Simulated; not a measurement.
**Re: energies, forces and stress near the listed structure**

How do energy, forces, pressure and gap of Re change under random distortions, further strains and shifts, swapped elements, distortions that keep the symmetry? Each case is one self-consistent run.

Method: DFT PBE, scalar-relativistic, plane waves, PAW.

## 1. Starting point

Symmetry: P6_3/mmc, No. 194, hexagonal system. Conventional cell: a = 2.765 Å, b = 2.765 Å, c = 4.474 Å, α = 90.00°, β = 90.00°, γ = 120.00°. Around Re (site symmetry -6m2) lie 12 Re at 2.75 to 2.77 Å.

Structure file:

```
Re
1.0
     2.76534    0.00000    0.00000
    -1.38267    2.39485    0.00000
     0.00000    0.00000    4.47358
Re
2
Direct
  0.33333 0.66667 0.25000
  0.66667 0.33333 0.75000
```

The structure comes from the Materials Project (structure only).

## 2. Random moves and strain, cell strained

The change: strain xx, yy, zz, yz, xz, xy = -1.7, -2.3, -1.3, -0.3, +1.0, +0.7 %; atoms moved by 0.25 Å root mean square, at most 0.25 Å.

Input file input.yaml:

```yaml
crystal:
  lattice:
    - [2.7192935278, 0.0200486887, 0.0276533638]
    - [-1.3422840902, 2.3306077702, -0.0214662583]
    - [0.0447357663, -0.0142707094, 4.41461489]
  atoms:
    - { symbol: Re, position: [0.4099640321, 0.6509287426, 0.232007685] }
    - { symbol: Re, position: [0.5900359679, 0.3490712574, 0.767992315] }
basis:
  ecutwfc: 420
kpoints:
  mp_grid: { grid: [16, 16, 8] }
hamiltonian:
  xc: pbe
scf:
  occupations: { method: gaussian, width: 0.1 }
output:
  forces: true
  stress: true
  eigenvalues: true
```

Run with:

```bash
> dft run input.yaml --threads 1 --pin off --max-ram 1331MiB --backend cpu --events-out ev --progress --plain --runs-dir out
```

Standard output (excerpt; [...] marks lines left out):

```text
Warning: RAYON_NUM_THREADS=1 ignored (pool sized by the plan → 1); use --threads N
[...]
Pseudopotentials: kind: paw
Pseudopotential: Re, paw, valence charge 15, recommended cutoff 420 eV (normal), Re.paw
Functional definition: PBE
[...]
Crystal: 2 atoms, lattice volume = 28.094 Å³
Basis set: ecut = 420 eV, 555 PW (Γ), exchange–correlation on 40×36×60 points (8 copies of the dense FFT grid, shifted against one another)
Bands: 19, of which v1, the nominal top of the filled ones, is band 15 counted from 1 (14 counted from 0)
Symmetry: 2 space group operations
Space group: P-1 (ITA 2), of the structure as read, at distance tolerance 3.0e-5 Å
k-points: 1028 of 2048
[...]
SCF iter   1: F=—  HF=-21735.140912 eV  |F-HF|=—  |Δ(HF+E_count)|=         —  Δρ=8.68e-3  dr2=1.23e-2  ethr=1.77e-3  ⟨swp⟩=5.4  Hψ=89603  notcnv=0
[...]
SCF iter   7: F=-21735.140196 eV  HF=-21735.140196 eV  |F-HF|=4.27e-9  |Δ(HF+E_count)|=   6.59e-8  Δρ=3.04e-6  dr2=5.55e-9  ethr=3.33e-10  ⟨swp⟩=4.4  Hψ=63497  notcnv=0
[...]
SCF converged after 7 iterations
Free energy (F): -21735.140196 eV
[...]
E sigma→0 (E₀):  -21735.136950 eV
Entropy (-TS):   -0.006492 eV (-3.246 meV/atom)
Fermi energy:    25.612194 eV
[...]
--- Forces (eV/Å), atoms counted from 1 ---
  atom   1  Re    -2.55502176     1.03238544     3.30859233
  atom   2  Re     2.55502176    -1.03238544    -3.30859233
[...]
--- Stress (GPa, compression-positive) ---
       33.291789     -15.832889     -13.133137
      -15.832891      44.278926       4.878845
      -13.133137       4.878844      51.477231
  P = ⅓ Tr σ = 43.0160 GPa (430.160 kbar)
--- Band table (eV; the first three rows and the last of 1028) ---
  k-point 0: bands = ["-54.4190", "-54.1796", "-17.3726", "-15.8363", "-15.7804", "-15.6853", "-15.5728", "-15.2936", "15.2027", "18.4325", "22.1171", "23.6134", "23.8481", "23.8857", "24.9473", "25.3825", "26.2941", "26.6892", "27.7423"]
[...]
```

Run time: 76 s. Hardware: 1 thread of an x86-64 CPU, shared host; peak memory 0.69 GiB.

Sizes of the forces (eV/Å): Re1 4.31, Re2 4.31.

## 3. A change within a subgroup

Against the listed cell: strain xx, yy, zz, yz, xz, xy = +0.7, +5.5, -0.3, +0.2, -4.0, +2.7 %; atoms moved by 0.10 Å root mean square, at most 0.10 Å.

Input file input.yaml:

```yaml
crystal:
  lattice:
    - [2.7851638403, 0.0742492818, -0.1106134551]
    - [-1.328280156, 2.4903058949, 0.0610064743]
    - [-0.1789430652, 0.0106471124, 4.4620795381]
  atoms:
    - { symbol: Re, position: [0.3242329544, 0.6940853746, 0.2592426192] }
    - { symbol: Re, position: [0.6757670456, 0.3059146254, 0.7407573808] }
basis:
  ecutwfc: 420
kpoints:
  mp_grid: { grid: [14, 14, 8] }
hamiltonian:
  xc: pbe
scf:
  occupations: { method: gaussian, width: 0.1 }
output:
  forces: true
  stress: true
  eigenvalues: true
```

Run with:

```bash
> dft run input.yaml --threads 1 --pin off --max-ram 1331MiB --backend cpu --events-out ev --progress --plain --runs-dir out
```

Standard output (excerpt; [...] marks lines left out):

```text
Warning: RAYON_NUM_THREADS=1 ignored (pool sized by the plan → 1); use --threads N
[...]
[... 3 set-up lines as earlier in the session ...]
[...]
Crystal: 2 atoms, lattice volume = 31.338 Å³
Basis set: ecut = 420 eV, 613 PW (Γ), exchange–correlation on 40×40×60 points (8 copies of the dense FFT grid, shifted against one another)
Bands: 19, of which v1, the nominal top of the filled ones, is band 15 counted from 1 (14 counted from 0)
[... 1 set-up line as earlier in the session ...]
Space group: P-1 (ITA 2), of the structure as read, at distance tolerance 3.2e-5 Å
k-points: 788 of 1568
[...]
SCF iter   1: F=—  HF=-21735.925920 eV  |F-HF|=—  |Δ(HF+E_count)|=         —  Δρ=9.39e-3  dr2=1.61e-2  ethr=1.77e-3  ⟨swp⟩=5.0  Hψ=64201  notcnv=0
[...]
SCF iter   6: F=-21735.927038 eV  HF=-21735.927038 eV  |F-HF|=2.01e-8  |Δ(HF+E_count)|=   1.71e-7  Δρ=1.17e-5  dr2=3.89e-8  ethr=3.33e-10  ⟨swp⟩=3.2  Hψ=58744  notcnv=0
[...]
SCF converged after 6 iterations
Free energy (F): -21735.927038 eV
[...]
E sigma→0 (E₀):  -21735.922720 eV
Entropy (-TS):   -0.008636 eV (-4.318 meV/atom)
Fermi energy:    22.363233 eV
[...]
--- Forces (eV/Å), atoms counted from 1 ---
  atom   1  Re    -0.04497149    -0.30898105    -0.25460714
  atom   2  Re     0.04497149     0.30898105     0.25460714
[...]
--- Stress (GPa, compression-positive) ---
      -10.353993      -4.402881       6.490010
       -4.402879     -19.694056       3.483061
        6.490005       3.483055      -8.651488
  P = ⅓ Tr σ = -12.8998 GPa (-128.998 kbar)
--- Band table (eV; the first three rows and the last of 788) ---
  k-point 0: bands = ["-57.5165", "-57.4025", "-19.9205", "-19.1697", "-19.0026", "-18.9571", "-18.8945", "-18.7641", "12.8465", "16.1474", "19.9641", "20.6566", "21.2483", "21.6659", "21.8187", "22.1470", "23.0927", "23.3137", "24.9567"]
[...]
```

Wall time 62 s (1 thread of an x86-64 CPU, shared host); peak memory 0.63 GiB.

Sizes of the forces (eV/Å): Re1 0.40, Re2 0.40.

## 4. A distortion that keeps the symmetry

What differs from the listed cell: strain xx, yy, zz, yz, xz, xy = +2.4, +2.4, -3.6, +0.0, +0.0, +0.0 %.

Input file input.yaml:

```yaml
crystal:
  lattice:
    - [2.8327552794, 0.0, 0.0]
    - [-1.4163776398, 2.4532380347, 0.0]
    - [0.0, 0.0, 4.3142278304]
  atoms:
    - { symbol: Re, position: [0.33333333, 0.66666667, 0.25] }
    - { symbol: Re, position: [0.66666667, 0.33333333, 0.75] }
basis:
  ecutwfc: 420
kpoints:
  mp_grid: { grid: [18, 18, 10] }
hamiltonian:
  xc: pbe
scf:
  occupations: { method: gaussian, width: 0.1 }
output:
  forces: true
  stress: true
  eigenvalues: true
```

Run with:

```bash
> dft run input.yaml --threads 1 --pin off --max-ram 1331MiB --backend cpu --events-out ev --progress --plain --runs-dir out
```

Standard output (excerpt; [...] marks lines left out):

```text
Warning: RAYON_NUM_THREADS=1 ignored (pool sized by the plan → 1); use --threads N
[...]
[... 3 set-up lines as earlier in the session ...]
[...]
Crystal: 2 atoms, lattice volume = 29.981 Å³
Basis set: ecut = 420 eV, 579 PW (Γ), exchange–correlation on 40×40×60 points (8 copies of the dense FFT grid, shifted against one another)
Bands: 19, of which v1, the nominal top of the filled ones, is band 15 counted from 1 (14 counted from 0)
Symmetry: 24 space group operations
Space group: P63/mmc (ITA 194), of the structure as read, at distance tolerance 3.1e-5 Å
k-points: 222 of 3240
[...]
SCF iter   1: F=—  HF=-21736.063838 eV  |F-HF|=—  |Δ(HF+E_count)|=         —  Δρ=7.88e-3  dr2=6.12e-3  ethr=1.77e-3  ⟨swp⟩=5.1  Hψ=18697  notcnv=0
[...]
SCF iter   6: F=-21736.068074 eV  HF=-21736.068074 eV  |F-HF|=1.56e-10  |Δ(HF+E_count)|=   2.72e-9  Δρ=3.09e-6  dr2=8.55e-10  ethr=5.01e-11  ⟨swp⟩=2.2  Hψ=13111  notcnv=0
[...]
SCF converged after 6 iterations
Free energy (F): -21736.068074 eV
[...]
E sigma→0 (E₀):  -21736.063156 eV
Entropy (-TS):   -0.009837 eV (-4.918 meV/atom)
Fermi energy:    23.420698 eV
[...]
--- Forces (eV/Å), atoms counted from 1 ---
  atom   1  Re     0.00000000     0.00000000     0.00000000
  atom   2  Re     0.00000000    -0.00000000     0.00000000
[...]
--- Stress (GPa, compression-positive) ---
       -7.406729      -0.000000       0.000000
       -0.000000      -7.406729       0.000000
        0.000000       0.000000      16.020941
  P = ⅓ Tr σ = 0.4025 GPa (4.025 kbar)
--- Band table (eV; the first three rows and the last of 222) ---
  k-point 0: bands = ["-56.2990", "-56.1552", "-18.8115", "-17.8903", "-17.8903", "-17.6662", "-17.6662", "-17.4780", "13.7409", "17.0456", "21.8239", "21.8239", "22.6502", "22.8094", "22.8094", "23.1516", "23.1516", "24.7218", "26.7490"]
[...]
```

Run time: 17 s. Hardware: 1 thread of an x86-64 CPU, shared host; peak memory 0.4 GiB.

## 5. One element swapped, cell strained: Re → W, first probe

Against the listed cell: W takes all sites of Re, and lengths are scaled by 1.044 as a first guess of the size; strain xx, yy, zz, yz, xz, xy = -0.6, -0.6, +5.4, +0.0, +0.0, +0.0 %.

Input file input.yaml:

```yaml
crystal:
  lattice:
    - [2.8690324637, 0.0, 0.0]
    - [-1.4345162319, 2.4846549979, 0.0]
    - [0.0, 0.0, 4.9214758624]
  atoms:
    - { symbol: W, position: [0.33333333, 0.66666667, 0.25] }
    - { symbol: W, position: [0.66666667, 0.33333333, 0.75] }
basis:
  ecutwfc: 420
kpoints:
  mp_grid: { grid: [9, 9, 4] }
hamiltonian:
  xc: pbe
scf:
  occupations: { method: gaussian, width: 0.1 }
output:
  forces: true
  stress: true
  eigenvalues: true
```

Run with:

```bash
> dft run input.yaml --threads 1 --pin off --max-ram 1331MiB --backend cpu --events-out ev --progress --plain --runs-dir out
```

Standard output (excerpt; [...] marks lines left out):

```text
[...]
SCF converged after 6 iterations
Free energy (F): -20768.509716 eV
[...]
E sigma→0 (E₀):  -20768.502213 eV
Entropy (-TS):   -0.015005 eV (-7.502 meV/atom)
Fermi energy:    19.713039 eV
[...]
--- Forces (eV/Å), atoms counted from 1 ---
  atom   1  W     -0.00000000     0.00000000    -0.00000000
  atom   2  W      0.00000000    -0.00000000     0.00000000
[...]
--- Stress (GPa, compression-positive) ---
      -19.292396       0.000000       0.000000
        0.000000     -19.292396       0.000000
        0.000000       0.000000      -7.571071
  P = ⅓ Tr σ = -15.3853 GPa (-153.853 kbar)
--- Band table (eV; the first three rows and the last of 36) ---
  k-point 0: bands = ["-54.0179", "-53.9551", "-18.6566", "-17.8500", "-17.8098", "-17.8098", "-17.7158", "-17.7158", "11.0766", "14.3303", "18.6437", "19.3689", "19.3689", "19.7269", "19.9714", "19.9714", "21.3465", "21.3465"]
[...]
```

It took 4.7 s on 1 thread of an x86-64 CPU, shared host; peak memory 0.31 GiB.

## 6. One element swapped, cell strained: Re → W

input.yaml: that of step 5 with these lines changed.

```diff
@@ -11,3 +11,3 @@
 kpoints:
-  mp_grid: { grid: [9, 9, 4] }
+  mp_grid: { grid: [18, 18, 8] }
 hamiltonian:
@@ -20 +20,2 @@
   eigenvalues: true
+  populations: true
```

Run with:

```bash
> dft run input.yaml --threads 1 --pin off --max-ram 1331MiB --backend cpu --events-out ev --progress --plain --runs-dir out
```

Standard output (excerpt; [...] marks lines left out):

```text
Warning: RAYON_NUM_THREADS=1 ignored (pool sized by the plan → 1); use --threads N
[...]
[... 1 set-up line as earlier in the session ...]
Pseudopotential: W, paw, valence charge 14, recommended cutoff 420 eV (normal), W.paw
[... 1 set-up line as earlier in the session ...]
[...]
Crystal: 2 atoms, lattice volume = 35.083 Å³
Basis set: ecut = 420 eV, 701 PW (Γ), exchange–correlation on 40×40×72 points (8 copies of the dense FFT grid, shifted against one another)
Bands: 18, of which v1, the nominal top of the filled ones, is band 14 counted from 1 (13 counted from 0)
[... 1 set-up line as earlier in the session ...]
Space group: P63/mmc (ITA 194), of the structure as read, at distance tolerance 3.3e-5 Å
k-points: 185 of 2592
[...]
SCF iter   1: F=—  HF=-20768.504410 eV  |F-HF|=—  |Δ(HF+E_count)|=         —  Δρ=5.92e-3  dr2=9.13e-3  ethr=1.77e-3  ⟨swp⟩=5.0  Hψ=13706  notcnv=0
[...]
SCF iter   6: F=-20768.503248 eV  HF=-20768.503248 eV  |F-HF|=3.13e-10  |Δ(HF+E_count)|=   1.50e-8  Δρ=3.17e-6  dr2=1.89e-9  ethr=3.57e-10  ⟨swp⟩=5.0  Hψ=11879  notcnv=0
[...]
SCF converged after 6 iterations
Free energy (F): -20768.503248 eV
[...]
E sigma→0 (E₀):  -20768.496763 eV
Entropy (-TS):   -0.012970 eV (-6.485 meV/atom)
Fermi energy:    19.732960 eV
[...]
--- Forces (eV/Å), atoms counted from 1 ---
  atom   1  W     -0.00000000     0.00000000    -0.00000000
  atom   2  W      0.00000000    -0.00000000     0.00000000
[...]
--- Stress (GPa, compression-positive) ---
      -19.679521       0.000000       0.000000
        0.000000     -19.679521       0.000000
        0.000000       0.000000      -7.663795
  P = ⅓ Tr σ = -15.6743 GPa (-156.743 kbar)
--- Band table (eV; the first three rows and the last of 185) ---
  k-point 0: bands = ["-54.0048", "-53.9420", "-18.6416", "-17.8345", "-17.8001", "-17.8001", "-17.7060", "-17.7060", "11.0768", "14.3305", "18.6505", "19.3716", "19.3716", "19.7298", "19.9742", "19.9742", "21.3548", "21.3548"]
[...]
--- Löwdin populations: 2 sites ---
  site symbol       q [e]
     0      W     13.8603
     1      W     13.8603
  spilling = 0.009981 (of n_electrons = 28.000000)
```

It took 20 s on 1 thread of an x86-64 CPU, shared host; peak memory 0.38 GiB.

Site by site:

```
atom  Löwdin electrons
  W1             13.86
  W2             13.86
```

The Löwdin counts miss 0.28 of the 28 electrons, which the atomic orbitals do not span, so they are no charges.

[end of part 1 of 2]
